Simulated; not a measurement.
# NbRu3: energies, forces and stress near the listed structure

Aim: see how energy, forces, stress and gap of NbRu3 answer to further strains and shifts, distortions that keep the symmetry, other functionals. Nothing is relaxed unless a step says so.

Method: DFT PBEsol, scalar-relativistic, plane waves, PAW.

1 further run of the same task is left out (set aside as unsound or not needed).

## (1) The structure to begin with

Symmetry: Pm-3m, No. 221, cubic system. The conventional cell has a = 3.880 Å, b = 3.880 Å, c = 3.880 Å, α = 90.00°, β = 90.00°, γ = 90.00°. Around Nb (site symmetry m-3m) lie 12 Ru at 2.74 Å. Around Ru (site symmetry 4/mmm) lie 4 Nb at 2.74 Å and 8 Ru at 2.74 Å.

Structure file:

```cif
data_structure
_symmetry_space_group_name_H-M 'P 1'
_symmetry_Int_Tables_number 1
_cell_length_a 3.8800
_cell_length_b 3.8800
_cell_length_c 3.8800
_cell_angle_alpha 90.000
_cell_angle_beta 90.000
_cell_angle_gamma 90.000
_cell_volume 58.41
loop_
_atom_site_label
_atom_site_type_symbol
_atom_site_fract_x
_atom_site_fract_y
_atom_site_fract_z
_atom_site_occupancy
Nb1 Nb 0.00000 0.00000 0.00000 1
Ru1 Ru 0.00000 0.50000 0.50000 1
Ru2 Ru 0.50000 0.00000 0.50000 1
Ru3 Ru 0.50000 0.50000 0.00000 1
```

The structure comes from the Crystallography Open Database.

## (2) A distortion of lower symmetry

What differs from the listed cell: strain xx, yy, zz, yz, xz, xy = -1.7, -1.7, -1.7, -1.0, +1.0, -1.0 %.

input.yaml

```yaml
crystal:
  lattice:
    - [3.8157472, -0.0388, 0.0388]
    - [-0.0388, 3.8157472, -0.0388]
    - [0.0388, -0.0388, 3.8157472]
  atoms:
    - { symbol: Nb, position: [0.0, 0.0, 0.0] }
    - { symbol: Ru, position: [0.0, 0.5, 0.5] }
    - { symbol: Ru, position: [0.5, 0.0, 0.5] }
    - { symbol: Ru, position: [0.5, 0.5, 0.0] }
basis:
  ecutwfc: 420
kpoints:
  mp_grid: { grid: [9, 9, 9] }
hamiltonian:
  xc: pbesol
scf:
  occupations: { method: gaussian, width: 0.1 }
output:
  forces: true
  stress: true
  eigenvalues: true
  populations: true
```

Launch:

```sh
dft run input.yaml --threads 1 --pin off --max-ram 1331MiB --backend cpu --events-out ev --progress --plain --runs-dir out
```

Standard output, cut to the lines that bear on the results:

```text
Warning: RAYON_NUM_THREADS=1 ignored (pool sized by the plan → 1); use --threads N
[...]
Pseudopotentials: kind: paw
Pseudopotential: Nb, paw, valence charge 13, recommended cutoff 420 eV (normal), Nb.paw
Pseudopotential: Ru, paw, valence charge 16, recommended cutoff 420 eV (normal), Ru.paw
Functional definition: PBEsol
[...]
Crystal: 4 atoms, lattice volume = 55.540 Å³
Basis set: ecut = 420 eV, 1075 PW (Γ), exchange–correlation on 54×54×54 points (8 copies of the dense FFT grid, shifted against one another)
Bands: 37, of which v1, the nominal top of the filled ones, is band 31 counted from 1 (30 counted from 0)
Symmetry: 12 space group operations
Space group: R-3m (ITA 166), of the structure as read, at distance tolerance 3.8e-5 Å
k-points: 85 of 729
[...]
SCF iter   1: F=—  HF=-21945.377894 eV  |F-HF|=—  |Δ(HF+E_count)|=         —  Δρ=1.01e-2  dr2=4.91e-2  ethr=1.77e-3  ⟨swp⟩=5.1  Hψ=10953  notcnv=0
[...]
SCF iter   6: F=-21945.370431 eV  HF=-21945.370431 eV  |F-HF|=6.77e-9  |Δ(HF+E_count)|=   1.43e-7  Δρ=5.43e-6  dr2=1.39e-8  ethr=1.64e-10  ⟨swp⟩=6.0  Hψ=12730  notcnv=0
[...]
SCF converged after 6 iterations
Free energy (F): -21945.370431 eV
[...]
E sigma→0 (E₀):  -21945.357478 eV
Entropy (-TS):   -0.025906 eV (-6.477 meV/atom)
Fermi energy:    22.886687 eV
[...]
--- Forces (eV/Å), atoms counted from 1 ---
  atom   1  Nb    -0.00000000     0.00000000     0.00000000
  atom   2  Ru     0.00000000     0.00000000     0.00000000
  atom   3  Ru     0.00000000     0.00000000     0.00000000
  atom   4  Ru     0.00000000    -0.00000000     0.00000000
[...]
--- Stress (GPa, compression-positive) ---
        9.204206       4.033470      -4.033470
        4.033470       9.204206       4.033470
       -4.033470       4.033470       9.204206
  P = ⅓ Tr σ = 9.2042 GPa (92.042 kbar)
--- Band table (eV; the first three rows and the last of 85) ---
[...]
--- Löwdin populations: 4 sites ---
  site symbol       q [e]
     0     Nb     12.8915
     1     Ru     15.9337
     2     Ru     15.9337
     3     Ru     15.9337
  spilling = 0.005037 (of n_electrons = 61.000000)
```

It took 22 s on 1 thread of an x86-64 CPU, shared host; peak memory 0.43 GiB.

By site:

| atom | Löwdin electrons |
| --- | --- |
| Nb1 | 12.89 |
| Ru2 | 15.93 |
| Ru3 | 15.93 |
| Ru4 | 15.93 |

The Löwdin counts miss 0.31 of the 61 electrons, which the atomic orbitals do not span, so they are no charges.

## (3) Changing settings: ecutrho_ratio 6

Edit input.yaml of step 2 so:

```diff
@@ -12,2 +12,3 @@
   ecutwfc: 420
+  ecutrho_ratio: 6
 kpoints:
@@ -20,4 +21,3 @@
   forces: true
+  eigenvalues: true
   stress: true
-  eigenvalues: true
-  populations: true
```

Launch:

```sh
dft run input.yaml --threads 1 --pin off --max-ram 1331MiB --backend cpu --events-out ev --progress --plain --runs-dir out
```

Standard output, cut to the lines that bear on the results:

```text
Warning: RAYON_NUM_THREADS=1 ignored (pool sized by the plan → 1); use --threads N
[...]
Pseudopotentials: kind: paw
Pseudopotential: Nb, paw, valence charge 13, recommended cutoff 420 eV (normal), Nb.paw
Pseudopotential: Ru, paw, valence charge 16, recommended cutoff 420 eV (normal), Ru.paw
Functional definition: PBEsol
[...]
Crystal: 4 atoms, lattice volume = 55.540 Å³
Basis set: ecut = 420 eV, 1075 PW (Γ), exchange–correlation on 64×64×64 points (8 copies of the dense FFT grid, shifted against one another)
Bands: 37, of which v1, the nominal top of the filled ones, is band 31 counted from 1 (30 counted from 0)
Symmetry: 12 space group operations
Space group: R-3m (ITA 166), of the structure as read, at distance tolerance 3.8e-5 Å
k-points: 85 of 729
[...]
SCF iter   1: F=—  HF=-21945.377856 eV  |F-HF|=—  |Δ(HF+E_count)|=         —  Δρ=1.01e-2  dr2=4.92e-2  ethr=1.77e-3  ⟨swp⟩=5.1  Hψ=10951  notcnv=0
[...]
SCF iter   6: F=-21945.370415 eV  HF=-21945.370415 eV  |F-HF|=1.03e-8  |Δ(HF+E_count)|=   1.43e-7  Δρ=5.74e-6  dr2=1.82e-8  ethr=1.64e-10  ⟨swp⟩=6.0  Hψ=12779  notcnv=0
[...]
SCF converged after 6 iterations
Free energy (F): -21945.370415 eV
[...]
E sigma→0 (E₀):  -21945.357462 eV
Entropy (-TS):   -0.025906 eV (-6.477 meV/atom)
Fermi energy:    22.886689 eV
[...]
--- Forces (eV/Å), atoms counted from 1 ---
  atom   1  Nb     0.00000000     0.00000000     0.00000000
  atom   2  Ru    -0.00000000    -0.00000000    -0.00000000
  atom   3  Ru     0.00000000     0.00000000     0.00000000
  atom   4  Ru     0.00000000    -0.00000000     0.00000000
[...]
--- Stress (GPa, compression-positive) ---
        9.204229       4.033476      -4.033476
        4.033476       9.204229       4.033476
       -4.033476       4.033476       9.204229
  P = ⅓ Tr σ = 9.2042 GPa (92.042 kbar)
--- Band table (eV; the first three rows and the last of 85) ---
[...]
```

Wall time 18 s (1 thread of an x86-64 CPU, shared host); peak memory 0.45 GiB.

| run | ending | energy change | pressure (GPa) | gap (eV) | force (eV/Å) | cycles | time |
| --- | --- | --- | --- | --- | --- | --- | --- |
| step 2 | converged | 0 | 9.2 | 0.00 | 0.00 | 6 | 22 s |
| variant | converged | 0.0 meV/atom | 9.2 | 0.00 | 0.00 | 6 | 18 s |

Changing the numerical grids hardly moves the energy: 0.0 meV/atom.

## (4) A change within the space group

The change: strain xx, yy, zz, yz, xz, xy = -1.8, -1.8, -1.8, +0.0, +0.0, +0.0 %.

Edit input.yaml of step 2 so:

```diff
@@ -2,5 +2,5 @@
   lattice:
-    - [3.8157472, -0.0388, 0.0388]
-    - [-0.0388, 3.8157472, -0.0388]
-    - [0.0388, -0.0388, 3.8157472]
+    - [3.8084528, 0.0, 0.0]
+    - [0.0, 3.8084528, 0.0]
+    - [0.0, 0.0, 3.8084528]
   atoms:
@@ -13,3 +13,3 @@
 kpoints:
-  mp_grid: { grid: [9, 9, 9] }
+  mp_grid: { grid: [12, 12, 12] }
 hamiltonian:
@@ -22,2 +22 @@
   eigenvalues: true
-  populations: true
```

Launch:

```sh
dft run input.yaml --threads 1 --pin off --max-ram 1331MiB --backend cpu --events-out ev --progress --plain --runs-dir out
```

Standard output, cut to the lines that bear on the results:

```text
Warning: RAYON_NUM_THREADS=1 ignored (pool sized by the plan → 1); use --threads N
[...]
Pseudopotentials: kind: paw
Pseudopotential: Nb, paw, valence charge 13, recommended cutoff 420 eV (normal), Nb.paw
Pseudopotential: Ru, paw, valence charge 16, recommended cutoff 420 eV (normal), Ru.paw
Functional definition: PBEsol
[...]
Crystal: 4 atoms, lattice volume = 55.239 Å³
Basis set: ecut = 420 eV, 1045 PW (Γ), exchange–correlation on 54×54×54 points (8 copies of the dense FFT grid, shifted against one another)
Bands: 37, of which v1, the nominal top of the filled ones, is band 31 counted from 1 (30 counted from 0)
Symmetry: 48 space group operations
Space group: Pm-3m (ITA 221), of the structure as read, at distance tolerance 3.8e-5 Å
k-points: 84 of 1728
[...]
SCF iter   1: F=—  HF=-21945.421162 eV  |F-HF|=—  |Δ(HF+E_count)|=         —  Δρ=1.04e-2  dr2=5.13e-2  ethr=1.77e-3  ⟨swp⟩=5.0  Hψ=10786  notcnv=0
[...]
SCF iter   6: F=-21945.412630 eV  HF=-21945.412630 eV  |F-HF|=5.75e-9  |Δ(HF+E_count)|=   2.20e-7  Δρ=7.25e-6  dr2=1.73e-8  ethr=1.64e-10  ⟨swp⟩=6.0  Hψ=13217  notcnv=0
[...]
SCF converged after 6 iterations
Free energy (F): -21945.412630 eV
[...]
E sigma→0 (E₀):  -21945.403476 eV
Entropy (-TS):   -0.018307 eV (-4.577 meV/atom)
Fermi energy:    23.044619 eV
[...]
--- Forces (eV/Å), atoms counted from 1 ---
  atom   1  Nb     0.00000000    -0.00000000    -0.00000000
  atom   2  Ru     0.00000000    -0.00000000    -0.00000000
  atom   3  Ru     0.00000000    -0.00000000    -0.00000000
  atom   4  Ru     0.00000000    -0.00000000     0.00000000
[...]
--- Stress (GPa, compression-positive) ---
       10.635806      -0.000000       0.000000
       -0.000000      10.635806       0.000000
        0.000000       0.000000      10.635806
  P = ⅓ Tr σ = 10.6358 GPa (106.358 kbar)
--- Band table (eV; the first three rows and the last of 84) ---
[...]
```

Wall time 17 s (1 thread of an x86-64 CPU, shared host); peak memory 0.43 GiB.

## (5) Changing settings: dr2_threshold 1.0e-11

Edit input.yaml of step 4 so:

```diff
@@ -18,5 +18,6 @@
   occupations: { method: gaussian, width: 0.1 }
+  convergence: { dr2_threshold: 1.0e-11 }
 output:
   forces: true
+  eigenvalues: true
   stress: true
-  eigenvalues: true
```

Launch:

```sh
dft run input.yaml --threads 1 --pin off --max-ram 1331MiB --backend cpu --events-out ev --progress --plain --runs-dir out
```

Standard output, cut to the lines that bear on the results:

```text
Warning: RAYON_NUM_THREADS=1 ignored (pool sized by the plan → 1); use --threads N
[...]
Pseudopotentials: kind: paw
Pseudopotential: Nb, paw, valence charge 13, recommended cutoff 420 eV (normal), Nb.paw
Pseudopotential: Ru, paw, valence charge 16, recommended cutoff 420 eV (normal), Ru.paw
Functional definition: PBEsol
[...]
Crystal: 4 atoms, lattice volume = 55.239 Å³
Basis set: ecut = 420 eV, 1045 PW (Γ), exchange–correlation on 54×54×54 points (8 copies of the dense FFT grid, shifted against one another)
Bands: 37, of which v1, the nominal top of the filled ones, is band 31 counted from 1 (30 counted from 0)
Symmetry: 48 space group operations
Space group: Pm-3m (ITA 221), of the structure as read, at distance tolerance 3.8e-5 Å
k-points: 84 of 1728
[...]
SCF iter   1: F=—  HF=-21945.421162 eV  |F-HF|=—  |Δ(HF+E_count)|=         —  Δρ=1.04e-2  dr2=5.13e-2  ethr=1.77e-3  ⟨swp⟩=5.0  Hψ=10786  notcnv=0
[...]
SCF iter   9: F=-21945.412630 eV  HF=-21945.412630 eV  |F-HF|=3.64e-12  |Δ(HF+E_count)|=    0.00e0  Δρ=5.92e-8  dr2=2.44e-12  ethr=1.00e-12  ⟨swp⟩=8.0  Hψ=13693  notcnv=0
[...]
SCF converged after 9 iterations
Free energy (F): -21945.412630 eV
[...]
E sigma→0 (E₀):  -21945.403476 eV
Entropy (-TS):   -0.018308 eV (-4.577 meV/atom)
Fermi energy:    23.044614 eV
[...]
--- Forces (eV/Å), atoms counted from 1 ---
  atom   1  Nb    -0.00000000    -0.00000000     0.00000000
  atom   2  Ru     0.00000000     0.00000000    -0.00000000
  atom   3  Ru     0.00000000    -0.00000000    -0.00000000
  atom   4  Ru     0.00000000     0.00000000    -0.00000000
[...]
--- Stress (GPa, compression-positive) ---
       10.635698       0.000000       0.000000
        0.000000      10.635698       0.000000
        0.000000       0.000000      10.635698
  P = ⅓ Tr σ = 10.6357 GPa (106.357 kbar)
--- Band table (eV; the first three rows and the last of 84) ---
[...]
```

It took 21 s on 1 thread of an x86-64 CPU, shared host; peak memory 0.44 GiB.

| run | ending | energy change | pressure (GPa) | gap (eV) | force (eV/Å) | cycles | time |
| --- | --- | --- | --- | --- | --- | --- | --- |
| step 4 | converged | 0 | 10.6 | 0.00 | 0.00 | 6 | 17 s |
| variant | converged | 0.0 meV/atom | 10.6 | 0.00 | 0.00 | 9 | 21 s |

The changed convergence setting doesn't alter the result here (within 0.5 meV/atom). Cost: 9 SCF cycles against 6.

## (6) A change within the space group

Against the listed cell: strain xx, yy, zz, yz, xz, xy = +1.1, +1.1, +1.1, +0.0, +0.0, +0.0 %.

Edit input.yaml of step 4 so:

```diff
@@ -2,5 +2,5 @@
   lattice:
-    - [3.8084528, 0.0, 0.0]
-    - [0.0, 3.8084528, 0.0]
-    - [0.0, 0.0, 3.8084528]
+    - [3.921128, 0.0, 0.0]
+    - [0.0, 3.921128, 0.0]
+    - [0.0, 0.0, 3.921128]
   atoms:
@@ -22 +22,2 @@
   eigenvalues: true
+  populations: true
```

Launch:

```sh
dft run input.yaml --threads 1 --pin off --max-ram 1331MiB --backend cpu --events-out ev --progress --plain --runs-dir out
```

Standard output, cut to the lines that bear on the results:

```text
Warning: RAYON_NUM_THREADS=1 ignored (pool sized by the plan → 1); use --threads N
[...]
Pseudopotentials: kind: paw
Pseudopotential: Nb, paw, valence charge 13, recommended cutoff 420 eV (normal), Nb.paw
Pseudopotential: Ru, paw, valence charge 16, recommended cutoff 420 eV (normal), Ru.paw
Functional definition: PBEsol
[...]
Crystal: 4 atoms, lattice volume = 60.288 Å³
Basis set: ecut = 420 eV, 1189 PW (Γ), exchange–correlation on 54×54×54 points (8 copies of the dense FFT grid, shifted against one another)
Bands: 37, of which v1, the nominal top of the filled ones, is band 31 counted from 1 (30 counted from 0)
Symmetry: 48 space group operations
Space group: Pm-3m (ITA 221), of the structure as read, at distance tolerance 3.9e-5 Å
k-points: 84 of 1728
[...]
SCF iter   1: F=—  HF=-21945.334929 eV  |F-HF|=—  |Δ(HF+E_count)|=         —  Δρ=1.05e-2  dr2=6.77e-2  ethr=1.77e-3  ⟨swp⟩=4.9  Hψ=10220  notcnv=0
[...]
SCF converged after 6 iterations
Free energy (F): -21945.326418 eV
[...]
E sigma→0 (E₀):  -21945.315807 eV
Entropy (-TS):   -0.021223 eV (-5.306 meV/atom)
Fermi energy:    20.733247 eV
[...]
--- Forces (eV/Å), atoms counted from 1 ---
  atom   1  Nb     0.00000000    -0.00000000    -0.00000000
  atom   2  Ru     0.00000000     0.00000000     0.00000000
  atom   3  Ru     0.00000000    -0.00000000     0.00000000
  atom   4  Ru     0.00000000     0.00000000     0.00000000
[...]
--- Stress (GPa, compression-positive) ---
      -14.099217       0.000000       0.000000
        0.000000     -14.099217       0.000000
       -0.000000       0.000000     -14.099217
  P = ⅓ Tr σ = -14.0992 GPa (-140.992 kbar)
--- Band table (eV; the first three rows and the last of 84) ---
[...]
--- Löwdin populations: 4 sites ---
  site symbol       q [e]
     0     Nb     12.8550
     1     Ru     15.9398
     2     Ru     15.9398
     3     Ru     15.9398
  spilling = 0.005337 (of n_electrons = 61.000000)
```

It took 23 s on 1 thread of an x86-64 CPU, shared host; peak memory 0.43 GiB.

Per atom:

| atom | Löwdin electrons |
| --- | --- |
| Nb1 | 12.86 |
| Ru2 | 15.94 |
| Ru3 | 15.94 |
| Ru4 | 15.94 |

The Löwdin counts miss 0.33 of the 61 electrons, which the atomic orbitals do not span, so they are no charges.

## (7) Functional and cell changed: r2SCAN

The change: strain xx, yy, zz, yz, xz, xy = -3.3, -3.3, -3.3, +0.0, +0.0, +0.0 %.

Edit input.yaml of step 6 so:

```diff
@@ -2,5 +2,5 @@
   lattice:
-    - [3.921128, 0.0, 0.0]
-    - [0.0, 3.921128, 0.0]
-    - [0.0, 0.0, 3.921128]
+    - [3.7516496, 0.0, 0.0]
+    - [0.0, 3.7516496, 0.0]
+    - [0.0, 0.0, 3.7516496]
   atoms:
@@ -11,3 +11,3 @@
 basis:
-  ecutwfc: 420
+  ecutwfc: 500
 kpoints:
@@ -15,3 +15,3 @@
 hamiltonian:
-  xc: pbesol
+  xc: r2scan
 scf:
@@ -22,2 +22 @@
   eigenvalues: true
-  populations: true
```

Launch:

```sh
dft run input.yaml --threads 1 --pin off --max-ram 1331MiB --backend cpu --events-out ev --progress --plain --runs-dir out
```

Standard output, cut to the lines that bear on the results:

```text
Warning: RAYON_NUM_THREADS=1 ignored (pool sized by the plan → 1); use --threads N
[...]
Pseudopotentials: kind: paw
Pseudopotential: Nb, paw, valence charge 13, recommended cutoff 500 eV (meta_gga), Nb.paw
Pseudopotential: Ru, paw, valence charge 16, recommended cutoff 500 eV (meta_gga), Ru.paw
Functional definition: r2SCAN
[...]
Crystal: 4 atoms, lattice volume = 52.804 Å³
Basis set: ecut = 500 eV, 1357 PW (Γ), exchange–correlation on 120×120×120 points (64 copies of the dense FFT grid, shifted against one another)
Bands: 37, of which v1, the nominal top of the filled ones, is band 31 counted from 1 (30 counted from 0)
Symmetry: 48 space group operations
Space group: Pm-3m (ITA 221), of the structure as read, at distance tolerance 3.8e-5 Å
k-points: 84 of 1728
[...]
SCF iter   1: F=—  HF=-22235.837317 eV  |F-HF|=—  |Δ(HF+E_count)|=         —  Δρ=1.36e-2  dr2=1.12e-1  dr2_τ=5.74e-2  ethr=1.77e-3  ⟨swp⟩=5.2  Hψ=10677  notcnv=0
[...]
SCF iter   7: F=-22235.854373 eV  HF=-22235.854373 eV  |F-HF|=1.69e-9  |Δ(HF+E_count)|=   1.16e-7  Δρ=5.67e-6  dr2=1.49e-8  dr2_τ=3.23e-9  ethr=1.64e-10  ⟨swp⟩=7.0  Hψ=13648  notcnv=0
[...]
SCF converged after 7 iterations
Free energy (F): -22235.854373 eV
[...]
E sigma→0 (E₀):  -22235.846165 eV
Entropy (-TS):   -0.016417 eV (-4.104 meV/atom)
Fermi energy:    24.380945 eV
[...]
--- Forces (eV/Å), atoms counted from 1 ---
  atom   1  Nb    -0.00000000    -0.00000000    -0.00000000
  atom   2  Ru     0.00000000     0.00000000    -0.00000000
  atom   3  Ru     0.00000000    -0.00000000    -0.00000000
  atom   4  Ru     0.00000000    -0.00000000     0.00000000
[...]
--- Stress (GPa, compression-positive) ---
       33.364972       0.000000      -0.000000
        0.000000      33.364972       0.000000
       -0.000000       0.000000      33.364972
  P = ⅓ Tr σ = 33.3650 GPa (333.650 kbar)
--- Band table (eV; the first three rows and the last of 84) ---
[...]
```

Run time: 40 s. Hardware: 1 thread of an x86-64 CPU, shared host; peak memory 0.58 GiB.

## (8) A change within the space group

What differs from the listed cell: strain xx, yy, zz, yz, xz, xy = -3.5, -3.5, -3.5, +0.0, +0.0, +0.0 %.

Edit input.yaml of step 7 so:

```diff
@@ -2,5 +2,5 @@
   lattice:
-    - [3.7516496, 0.0, 0.0]
-    - [0.0, 3.7516496, 0.0]
-    - [0.0, 0.0, 3.7516496]
+    - [3.7428032, 0.0, 0.0]
+    - [0.0, 3.7428032, 0.0]
+    - [0.0, 0.0, 3.7428032]
   atoms:
@@ -11,3 +11,3 @@
 basis:
-  ecutwfc: 500
+  ecutwfc: 420
 kpoints:
@@ -15,3 +15,3 @@
 hamiltonian:
-  xc: r2scan
+  xc: pbesol
 scf:
```

Launch:

```sh
dft run input.yaml --threads 1 --pin off --max-ram 1331MiB --backend cpu --events-out ev --progress --plain --runs-dir out
```

Standard output, cut to the lines that bear on the results:

```text
Warning: RAYON_NUM_THREADS=1 ignored (pool sized by the plan → 1); use --threads N
[...]
Pseudopotentials: kind: paw
Pseudopotential: Nb, paw, valence charge 13, recommended cutoff 420 eV (normal), Nb.paw
Pseudopotential: Ru, paw, valence charge 16, recommended cutoff 420 eV (normal), Ru.paw
Functional definition: PBEsol
[...]
Crystal: 4 atoms, lattice volume = 52.431 Å³
Basis set: ecut = 420 eV, 1021 PW (Γ), exchange–correlation on 54×54×54 points (8 copies of the dense FFT grid, shifted against one another)
Bands: 37, of which v1, the nominal top of the filled ones, is band 31 counted from 1 (30 counted from 0)
Symmetry: 48 space group operations
Space group: Pm-3m (ITA 221), of the structure as read, at distance tolerance 3.7e-5 Å
k-points: 84 of 1728
[...]
SCF iter   1: F=—  HF=-21945.070637 eV  |F-HF|=—  |Δ(HF+E_count)|=         —  Δρ=1.12e-2  dr2=5.54e-2  ethr=1.77e-3  ⟨swp⟩=5.1  Hψ=11150  notcnv=0
[...]
SCF iter   7: F=-21945.059349 eV  HF=-21945.059349 eV  |F-HF|=1.67e-9  |Δ(HF+E_count)|=   2.00e-8  Δρ=3.05e-6  dr2=3.05e-9  ethr=1.64e-10  ⟨swp⟩=6.9  Hψ=10797  notcnv=0
[...]
SCF converged after 7 iterations
Free energy (F): -21945.059349 eV
[...]
E sigma→0 (E₀):  -21945.051221 eV
Entropy (-TS):   -0.016256 eV (-4.064 meV/atom)
Fermi energy:    24.520643 eV
[...]
--- Forces (eV/Å), atoms counted from 1 ---
  atom   1  Nb     0.00000000     0.00000000     0.00000000
  atom   2  Ru     0.00000000    -0.00000000    -0.00000000
  atom   3  Ru    -0.00000000    -0.00000000     0.00000000
  atom   4  Ru    -0.00000000     0.00000000    -0.00000000
[...]
--- Stress (GPa, compression-positive) ---
       30.583462       0.000000       0.000000
        0.000000      30.583462       0.000000
        0.000000       0.000000      30.583462
  P = ⅓ Tr σ = 30.5835 GPa (305.835 kbar)
--- Band table (eV; the first three rows and the last of 84) ---
[...]
```

Run time: 17 s. Hardware: 1 thread of an x86-64 CPU, shared host; peak memory 0.43 GiB.

## (9) All points side by side

| step | case | energy (meV/atom) | pressure (GPa) | largest force (eV/Å) | gap on the mesh (eV) |
| --- | --- | --- | --- | --- | --- |
| 2 | a distortion of lower symmetry | +0.0 | 9.2 | 0.00 | 0.00 |
| 4 | a change within the space group | -11.5* | 10.6 | 0.00 | 0.00 |
| 6 | a change within the space group | +10.4* | -14.1 | 0.00 | 0.00 |
| 7 | functional and cell changed: r2SCAN | n/a | 33.4 | 0.00 | 0.00 |
| 8 | a change within the space group | +76.6* | 30.6 | 0.00 | 0.00 |

Energies are counted from step 2, with the smearing taken to zero; a star marks another k mesh, which can shift energies by itself, so starred rows don't rank against the others. Other atoms or functionals have another zero of energy (n/a). A gap of 0.00 means none on the mesh at this level.

What this shows: The distorted cells of the listed formula and level show no gap on the mesh.
